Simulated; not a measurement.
# Mo2N: substituted relatives, part 3 of 3

The structure type of Mo2N is kept and its elements are changed: Mo → Ru. Wanted are volume, gap and formation energy of each.

DFT r2SCAN, scalar-relativistic, plane waves, PAW.

## (5) Relaxing cell and atoms (Ru2N)

Contents of input.yaml:

```yaml
crystal:
  lattice:
    - [1.3755116601, 0.7941520272, 5.0269011912]
    - [-1.3755116601, 0.7941520272, 5.0269011912]
    - [0.0, -1.5883040544, 5.0269011912]
  atoms:
    - { symbol: Ru, position: [0.2404048731, 0.2404048731, 0.2404048731] }
    - { symbol: Ru, position: [0.7595951269, 0.7595951269, 0.7595951269] }
    - { symbol: "N", position: [0.0, 0.0, 0.0] }
basis:
  ecutwfc: 500
kpoints:
  mp_grid: { grid: [18, 18, 18] }
hamiltonian:
  xc: r2scan
scf:
  occupations: { method: gaussian, width: 0.1 }
output:
  forces: true
  stress: true
  eigenvalues: true
relax:
  adjacent_minimum: "off"
  f_tol: 0.01
  max_steps: 60
  cell: { stress_tol: 0.1 }
```

Command:

```sh
dft run input.yaml --threads 1 --pin off --max-ram 2560MiB --backend cpu --events-out ev --progress --plain --runs-dir out
```

The log of the run:

```text
Warning: RAYON_NUM_THREADS=1 ignored (pool sized by the plan → 1); use --threads N
basis.fft_grid_basis auto: the FFT boxes are laid along the combinations [[1, 0, -1], [0, 1, -1], [0, 0, 1]] of the cell's own vectors, 2.751, 2.751 and 5.272 Å long. The dense box has 24×24×40 points. Along the cell's own vectors, as sized, it would have 40×40×40, 2.78 times as many. Of the 12 symmetry operations that the crystal satisfies within crystal.symmetry.tolerance (time reversal apart; of a slab, those that keep its plane) the dense box along the cell's own vectors carries 12, and the one as laid loses 8 of those. basis.fft_grid_basis: typed keeps the cell's own vectors: state it where this run's energies or levels are differenced outside the engine with another run's, or held beside a run that keeps those vectors.
Engine: dft, x86_64-unknown-linux-gnu
Pseudopotentials: kind: paw
Pseudopotential: Ru, paw, valence charge 16, recommended cutoff 500 eV (meta_gga), Ru.paw
Pseudopotential: N, paw, valence charge 5, recommended cutoff 500 eV (meta_gga), N.paw
Functional definition: r2SCAN
  parameter k0 = 0.174
  parameter k1 = 0.065
  parameter a1 = 4.9479
  exchange = r2scan_x(k0 = k0, k1 = k1, a1 = a1)
  correlation = r2scan_c
Crystal: 3 atoms, lattice volume = 32.947 Å³
Basis set: ecut = 500 eV, 799 PW (Γ), FFT grids on a1−a3, a2−a3, a3, exchange–correlation on 96×96×160 points (64 copies of the dense FFT grid, shifted against one another)
Bands: 23, of which v1, the nominal top of the filled ones, is band 19 counted from 1 (18 counted from 0)
Symmetry: 12 space group operations
Space group: R-3m (ITA 166), of the structure as read, at distance tolerance 3.2e-5 Å
k-points: 580 of 5832
Non-local potential: Ru, projectors of the file, l = 0: 3, l = 1: 2, l = 2: 2, l = 3: 1
Non-local potential: N, projectors of the file, l = 0: 2, l = 1: 2, l = 2: 1
PAW form: soft (Blöchl's): semilocal exchange-correlation on the pseudo side does not see the compensation charge
PAW frozen core: Ru, regenerated for the run's functional (the file was generated under x = pbe(κ = 0.804, μ = 0.2195149727645171), c = pbe(β = 0.06672455060314922))
PAW frozen core: N, regenerated for the run's functional (the file was generated under x = pbe(κ = 0.804, μ = 0.2195149727645171), c = pbe(β = 0.06672455060314922))
PAW one-centre angular grid: Ru, 590 points (default); XC on 160 Gauss nodes
PAW one-centre angular grid: N, 302 points (default); XC on 160 Gauss nodes
Initial density: superposition of atomic densities (neutral atoms: chi_scale 0, normalization atom), corrected by the library's trained network
Initial wavefunctions: pseudopotential atomic-orbital guess
Functional: x = r2scan, c = r2scan; τ floored in thin density (d = 2e-4 eV/Å³)
SCF iter   1: F=—  HF=-12164.628296 eV  |F-HF|=—  |Δ(HF+E_count)|=         —  Δρ=1.90e-2  dr2=5.62e-2  dr2_τ=8.28e-2  ethr=1.77e-3  ⟨swp⟩=5.3  Hψ=54711  notcnv=0
preconditioner: auto → Kerker (q_TF=auto, 2.782 Å⁻¹)  [metal: Δε(μ)=0.004 eV  Ē_g=7.504 eV  σ=0.100 eV  W_gap=0.02  n_scr=16 (ndim 8)  ℏωp=29.6 eV  f_vac=0.000  D(μ)=3.18/eV (n_scr^D=36)]
SCF iter   2: F=—  HF=-12164.693524 eV  |F-HF|=—  |Δ(HF+E_count)|=   6.52e-2  Δρ=1.08e-2  dr2=1.01e-2  dr2_τ=2.92e-3  ethr=1.52e-4  ⟨swp⟩=2.0  Hψ=26422  notcnv=0  defer=169
SCF iter   3: F=—  HF=-12164.697425 eV  |F-HF|=—  |Δ(HF+E_count)|=   3.90e-3  Δρ=5.61e-3  dr2=2.74e-3  dr2_τ=2.55e-4  ethr=2.74e-5  ⟨swp⟩=2.3  Hψ=22834  notcnv=0  defer=169
SCF iter   4: F=—  HF=-12164.699480 eV  |F-HF|=—  |Δ(HF+E_count)|=   2.06e-3  Δρ=7.29e-4  dr2=1.91e-4  dr2_τ=1.13e-5  ethr=7.41e-6  ⟨swp⟩=2.3  Hψ=20808  notcnv=0  defer=169
SCF iter   5: F=—  HF=-12164.699535 eV  |F-HF|=—  |Δ(HF+E_count)|=   5.45e-5  Δρ=1.64e-4  dr2=1.12e-5  dr2_τ=9.42e-7  ethr=5.17e-7  ⟨swp⟩=2.0  Hψ=18514  notcnv=0  defer=169
SCF iter   6: F=—  HF=-12164.699538 eV  |F-HF|=—  |Δ(HF+E_count)|=   3.61e-6  Δρ=6.01e-5  dr2=1.98e-6  dr2_τ=1.10e-7  ethr=3.03e-8  ⟨swp⟩=2.0  Hψ=19467  notcnv=0  defer=169
SCF iter   7: F=—  HF=-12164.699538 eV  |F-HF|=—  |Δ(HF+E_count)|=   4.72e-8  Δρ=1.80e-5  dr2=1.04e-7  dr2_τ=9.50e-9  ethr=5.35e-9  ⟨swp⟩=2.5  Hψ=21015  notcnv=0  defer=169
SCF iter   8: F=-12164.699538 eV  HF=-12164.699538 eV  |F-HF|=1.56e-8  |Δ(HF+E_count)|=   1.45e-8  Δρ=7.32e-6  dr2=2.32e-8  dr2_τ=2.05e-9  ethr=2.70e-10  ⟨swp⟩=5.2  Hψ=50471  notcnv=0
SCF 1 converged in 8 iterations: F = -12164.699538 eV  dr2 = 2.32e-8
relax step   1: F+E_penalty+E_count = -12164.69953818 eV  Δ(F+E_penalty+E_count) = +0.000e0 eV  max|allowed force component| = 2.160e-2 eV/Å  Δτ_max = 0.0000 Å  P = +0.331 GPa  Ω = 32.947 Å³  (8 SCF iters, dr2 threshold 1.00e-7 eV, accepted)
Crystal: 3 atoms, lattice volume = 32.979 Å³
Initial density: handed on by an earlier stage of this run
Initial wavefunctions: those handed on with the density
iter 1 solved again at ethr=8.16e-8 eV; its pass at ethr=3.10e-3 eV (dr2=3.02e-5 eV) is discarded
SCF iter   1: F=—  HF=-12164.699435 eV  |F-HF|=—  |Δ(HF+E_count)|=         —  Δρ=3.72e-4  dr2=2.99e-5  dr2_τ=2.25e-4  ethr=8.16e-8  ⟨swp⟩=3.0  Hψ=67991  notcnv=0
preconditioner: auto → Kerker (q_TF=auto, 2.781 Å⁻¹)  [metal: Δε(μ)=0.001 eV  Ē_g=7.486 eV  σ=0.100 eV  W_gap=0.01  n_scr=16 (ndim 8)  ℏωp=29.6 eV  f_vac=0.000  D(μ)=3.22/eV (n_scr^D=36)]
SCF iter   2: F=—  HF=-12164.699624 eV  |F-HF|=—  |Δ(HF+E_count)|=   1.88e-4  Δρ=1.95e-4  dr2=5.43e-6  dr2_τ=8.71e-7  ethr=8.09e-8  ⟨swp⟩=2.0  Hψ=24196  notcnv=0
SCF iter   3: F=—  HF=-12164.699625 eV  |F-HF|=—  |Δ(HF+E_count)|=   1.63e-6  Δρ=7.47e-5  dr2=1.52e-6  dr2_τ=9.98e-8  ethr=1.47e-8  ⟨swp⟩=2.9  Hψ=20155  notcnv=0
SCF iter   4: F=-12164.699625 eV  HF=-12164.699626 eV  |F-HF|=8.76e-8  |Δ(HF+E_count)|=   2.77e-7  Δρ=2.44e-5  dr2=2.34e-7  dr2_τ=3.27e-8  ethr=8.11e-10  ⟨swp⟩=3.0  Hψ=56555  notcnv=0
SCF 2 converged in 4 iterations: F = -12164.699625 eV  dr2 = 2.34e-7
relax step   2: F+E_penalty+E_count = -12164.69962542 eV  Δ(F+E_penalty+E_count) = -8.724e-5 eV  max|allowed force component| = 1.890e-2 eV/Å  Δτ_max = 0.0001 Å  P = -0.045 GPa  Ω = 32.979 Å³  energy of the carried Pulay correction = -2.551e-5 eV  (4 SCF iters, dr2 threshold 3.00e-7 eV, accepted)
Crystal: 3 atoms, lattice volume = 32.969 Å³
iter 1 solved again at ethr=2.08e-8 eV; its pass at ethr=3.10e-3 eV (dr2=7.71e-6 eV) is discarded
SCF iter   1: F=—  HF=-12164.699574 eV  |F-HF|=—  |Δ(HF+E_count)|=         —  Δρ=2.41e-4  dr2=7.85e-6  dr2_τ=1.53e-4  ethr=2.08e-8  ⟨swp⟩=2.1  Hψ=63917  notcnv=0
preconditioner: auto → Kerker (q_TF=auto, 2.781 Å⁻¹)  [metal: Δε(μ)=0.001 eV  Ē_g=7.487 eV  σ=0.100 eV  W_gap=0.00  n_scr=16 (ndim 8)  ℏωp=29.6 eV  f_vac=0.000  D(μ)=3.23/eV (n_scr^D=36)]
SCF iter   2: F=—  HF=-12164.699651 eV  |F-HF|=—  |Δ(HF+E_count)|=   7.64e-5  Δρ=1.22e-4  dr2=2.32e-6  dr2_τ=3.44e-7  ethr=2.08e-8  ⟨swp⟩=2.0  Hψ=24202  notcnv=0
SCF iter   3: F=—  HF=-12164.699651 eV  |F-HF|=—  |Δ(HF+E_count)|=   2.34e-7  Δρ=5.76e-5  dr2=3.20e-7  dr2_τ=7.74e-8  ethr=6.26e-9  ⟨swp⟩=1.8  Hψ=15133  notcnv=0
SCF iter   4: F=—  HF=-12164.699651 eV  |F-HF|=—  |Δ(HF+E_count)|=   1.51e-7  Δρ=1.61e-5  dr2=6.63e-8  dr2_τ=3.59e-9  ethr=8.65e-10  ⟨swp⟩=2.6  Hψ=21981  notcnv=0
SCF iter   5: F=-12164.699651 eV  HF=-12164.699651 eV  |F-HF|=4.99e-9  |Δ(HF+E_count)|=   4.25e-9  Δρ=4.79e-6  dr2=1.10e-8  dr2_τ=3.19e-10  ethr=6.04e-11  ⟨swp⟩=4.3  Hψ=48489  notcnv=0
SCF 3 converged in 5 iterations: F = -12164.699651 eV  dr2 = 1.10e-8
relax step   3: F+E_penalty+E_count = -12164.69965090 eV  Δ(F+E_penalty+E_count) = -2.548e-5 eV  max|allowed force component| = 3.344e-3 eV/Å  Δτ_max = 0.0007 Å  P = +0.025 GPa  Ω = 32.969 Å³  energy of the carried Pulay correction = -1.696e-5 eV  (5 SCF iters, dr2 threshold 2.23e-8 eV, accepted)
Initial wavefunctions: pseudopotential atomic-orbital guess (no wavefunctions were taken with the density)
iter 1 solved again at ethr=2.70e-8 eV; its pass at ethr=3.10e-3 eV (dr2=9.98e-6 eV) is discarded
SCF iter   1: F=—  HF=-12164.699670 eV  |F-HF|=—  |Δ(HF+E_count)|=         —  Δρ=8.29e-6  dr2=1.36e-8  dr2_τ=1.52e-8  ethr=2.70e-8  ⟨swp⟩=3.8  Hψ=94112  notcnv=0
preconditioner: auto → Kerker (q_TF=auto, 2.781 Å⁻¹)  [metal: Δε(μ)=0.000 eV  Ē_g=7.487 eV  σ=0.100 eV  W_gap=0.00  n_scr=16 (ndim 8)  ℏωp=29.6 eV  f_vac=0.000  D(μ)=3.23/eV (n_scr^D=36)]
SCF iter   2: F=—  HF=-12164.699670 eV  |F-HF|=—  |Δ(HF+E_count)|=   4.61e-7  Δρ=4.41e-6  dr2=6.30e-9  dr2_τ=6.76e-10  ethr=3.67e-11  ⟨swp⟩=2.5  Hψ=24759  notcnv=0
SCF iter   3: F=—  HF=-12164.699670 eV  |F-HF|=—  |Δ(HF+E_count)|=  9.11e-10  Δρ=1.01e-6  dr2=1.02e-9  dr2_τ=5.99e-11  ethr=1.70e-11  ⟨swp⟩=2.6  Hψ=19667  notcnv=0
SCF iter   4: F=-12164.699670 eV  HF=-12164.699670 eV  |F-HF|=1.09e-11  |Δ(HF+E_count)|=  7.46e-11  Δρ=4.57e-7  dr2=3.08e-11  dr2_τ=1.01e-11  ethr=1.00e-12  ⟨swp⟩=3.4  Hψ=56070  notcnv=0
SCF 4 converged in 4 iterations: F = -12164.699670 eV  dr2 = 3.08e-11
relax step   4: F+E_penalty+E_count = -12164.69967036 eV  Δ(F+E_penalty+E_count) = -1.945e-5 eV  max|allowed force component| = 3.291e-3 eV/Å  Δτ_max = 0.0000 Å  P = +0.026 GPa  Ω = 32.969 Å³  stress off target by 2.82e-2 GPa  SCF on the basis re-selected at this cell (its energy is not comparable with the rows above)  (4 SCF iters)
basis re-selected at this cell: Δ(F+E_penalty+E_count) = -1.945e-5 eV, ΔP = +0.000 GPa vs the last step (what re-selecting the basis moved, of the pressure what is left beyond the Pulay correction that the steps carried, after the strain that the cell walked since its last selection, with what the two solves' SCF thresholds leave and, on support functions, any second-order correction that the steps lacked; it is no measure of the basis error at this ecutwfc). This SCF's stress stands 2.82e-2 GPa from its target on what of the cell is left free (relax.cell.stress_tol is 1.00e-1 GPa) and its largest allowed force component is 3.29e-3 eV/Å (relax.f_tol is 1.00e-2 eV/Å): within both
SCF converged after 4 iterations
Free energy (F): -12164.699670 eV
Harris-Foulkes:  -12164.699670 eV  (|F-HF|=1.09e-11)
Internal energy: -12164.683511 eV  (E = F + TS)
E sigma→0 (E₀):  -12164.691591 eV
Entropy (-TS):   -0.016159 eV (-5.386 meV/atom)
Fermi energy:    22.000662 eV
--- Per-component energies (eV) ---
  E_band       = -138.074637
  E_kinetic    = 1159.352093
  E_local      = -2725.715641  (includes V_loc(G=0)·N_el)
  E_nonlocal   = 734.458054
  E_hartree    = 872.447059
  E_xc         = -426.887327
  E_vxc        = -615.709491  (∫ρ·V_xc dr)
  E_paw        = -7087.286555  (= ΣΔE_a)
  E_vpaw       = -477.111684  (= ΣTr[D̂ρ^β])
  E_aug_tail   = 0.000168  (compensation charges beyond the density's cutoff)
  E_vtau       = 41.757720  (kinetic-family band-sum trace: ∫τ·v_τ [+ j·A + Jᵃ·Aᵃ] dr)
  E_ewald      = -4690.399887
  E_core_change = -0.651476  (= ΣΔE_core)
  E_smearing   = -0.016159  (= −TS)
  E_closure    = -0.000000  (closes the sum)
  Σ components = -12164.699670   (vs F -12164.699670, Δ=0.00e0)
--- Forces (eV/Å), atoms counted from 1 ---
  atom   1  Ru     0.00000000     0.00000000    -0.00329093
  atom   2  Ru    -0.00000000    -0.00000000     0.00329093
  atom   3  N     -0.00000000     0.00000000     0.00000000
  max |Σ_I F_I| component: 1.05e-30 eV/Å
--- Stress (GPa, compression-positive) ---
        0.028184       0.000000       0.000000
        0.000000       0.028184       0.000000
        0.000000       0.000000       0.020471
  P = ⅓ Tr σ = 0.0256 GPa (0.256 kbar)
--- Band table (eV; the first three rows and the last of 580) ---
  k-point 0: bands = ["-53.6446", "-53.5589", "-23.1688", "-22.5758", "-22.4907", "-22.4907", "-22.4215", "-22.4215", "3.7245", "13.5031", "16.4396", "16.7752", "16.7752", "18.7038", "18.9960", "18.9960", "19.8617", "20.7670", "20.7670", "21.2073", "21.2073", "24.0860", "24.0860"]
  k-point 1: bands = ["-53.6411", "-53.5567", "-23.1613", "-22.5834", "-22.5053", "-22.4961", "-22.4437", "-22.4262", "3.7654", "13.5741", "16.2816", "16.8002", "16.8605", "18.7227", "18.9227", "19.0670", "19.5729", "20.7206", "20.8719", "21.2245", "21.4167", "24.0274", "24.1505"]
  k-point 2: bands = ["-53.6310", "-53.5501", "-23.1394", "-22.6188", "-22.5345", "-22.5116", "-22.5064", "-22.4398", "3.8829", "13.7687", "15.9238", "16.8611", "17.0475", "18.6593", "18.7710", "19.0735", "19.2675", "20.6540", "20.9350", "21.2429", "21.9897", "23.9121", "24.3266"]
  k-point 579: bands = ["-53.6348", "-53.5688", "-23.0381", "-22.7139", "-22.4861", "-22.4861", "-22.4263", "-22.4263", "3.8738", "12.9814", "16.2727", "17.1009", "17.1009", "18.7265", "18.9193", "18.9193", "19.8272", "19.8272", "20.7792", "21.5733", "21.5733", "24.4092", "24.4092"]
--- Relaxed structure (3 steps of the walk, 3 accepted, 1 SCFs on fresh bases) ---
  F+E_penalty+E_count = -12164.69967036 eV   max|allowed force component| = 3.291e-3 eV/Å   (the final SCF, on the basis selected at the relaxed cell)
  cell:  # Å, volume = 32.9686 Å³
    - [1.3747842827119852, 0.7937320757014319, 5.035483976609426]
    - [-1.3747842827119852, 0.7937320757014319, 5.035483976609426]
    - [4.6397833852175093e-35, -1.5874641514028631, 5.035483976609426]
  atoms:
    - { symbol: Ru, position: [0.24036132934753593, 0.24036132934753593, 0.24036132934753593] }
    - { symbol: Ru, position: [0.759638670652464, 0.759638670652464, 0.759638670652464] }
    - { symbol: N, position: [-5.991111793924088e-22, -5.991111793924982e-22, -5.991111793921303e-22] }
```

It took 4.8 min on 1 thread of Intel Xeon Platinum 8259CL at 2.50GHz (Skylake/Cascade Lake), shared host; peak memory 0.87 GiB.

Relaxation path:

| step | E - E(step 1) (eV/cell) | largest force component (eV/Å) | pressure (GPa) | volume (Å³) |
| --- | --- | --- | --- | --- |
| 1 | 0.0000 | 0.0216 | 0.33 | 32.95 |
| 2 | -0.0001 | 0.0189 | -0.05 | 32.98 |
| 3 | -0.0001 | 0.0033 | 0.03 | 32.97 |
| 4 | -0.0001 | 0.0033 | 0.03 | 32.97 |

Step 1 is the start. Step 4 repeats the geometry before it on a plane-wave basis chosen anew for that cell, so its energy need not be comparable with the rows above.

Lengths and angles in the start's conventional setting:

|  | before | after | change |
| --- | --- | --- | --- |
| a (Å) | 2.751 | 2.750 | -0.1 % |
| b (Å) | 2.751 | 2.750 | -0.1 % |
| c (Å) | 15.081 | 15.106 | +0.2 % |
| volume (Å³/atom) | 10.98 | 10.99 | +0.1 % |
| shortest distance (Å) | 2.118 | 2.120 | +0.1 % |
| space group (0.01 Å) | R-3m | R-3m | same |

Forces and stress were held to the start's 12 operations: a distortion of lower symmetry was not tested.

## (6) The crystals compared

```
   swap  formula  volume (Å³/atom)  a (Å)  b (Å)  c (Å)  gap (eV)  space group  ΔH_f (eV/atom)
   none     Mo2N             11.95  5.261  5.261  5.261     metal   R-3m (166)          -0.302
Mo → Ru     Ru2N             10.99  5.280  5.280  5.280     metal   R-3m (166)           0.512
```

Lengths are those of the computed cell. Formation energies count from the elements' standard states in the same functional (gases as molecules), at zero temperature and without zero-point motion.

## (7) Summary of results

What follows sums up all 3 parts.

```
      quantity                                                value
Mo → Ru (Ru2N)  10.99 Å³/atom, gap none (metal), ΔH_f +0.51 eV/atom
```

**Reading.** Mo → Ru changes the volume per atom by -8.1 %. Both are metals at this level. Mo2N has the lowest formation energy in this structure (-0.30 eV/atom). Ru2N lies above the elements, so it would not form from them in this structure. A negative value alone does not show stability: other structures and competing compounds were not computed. Some runs ended without the moments they were started with. Other magnetic orders or occupations could lie lower; they were not searched in full. 
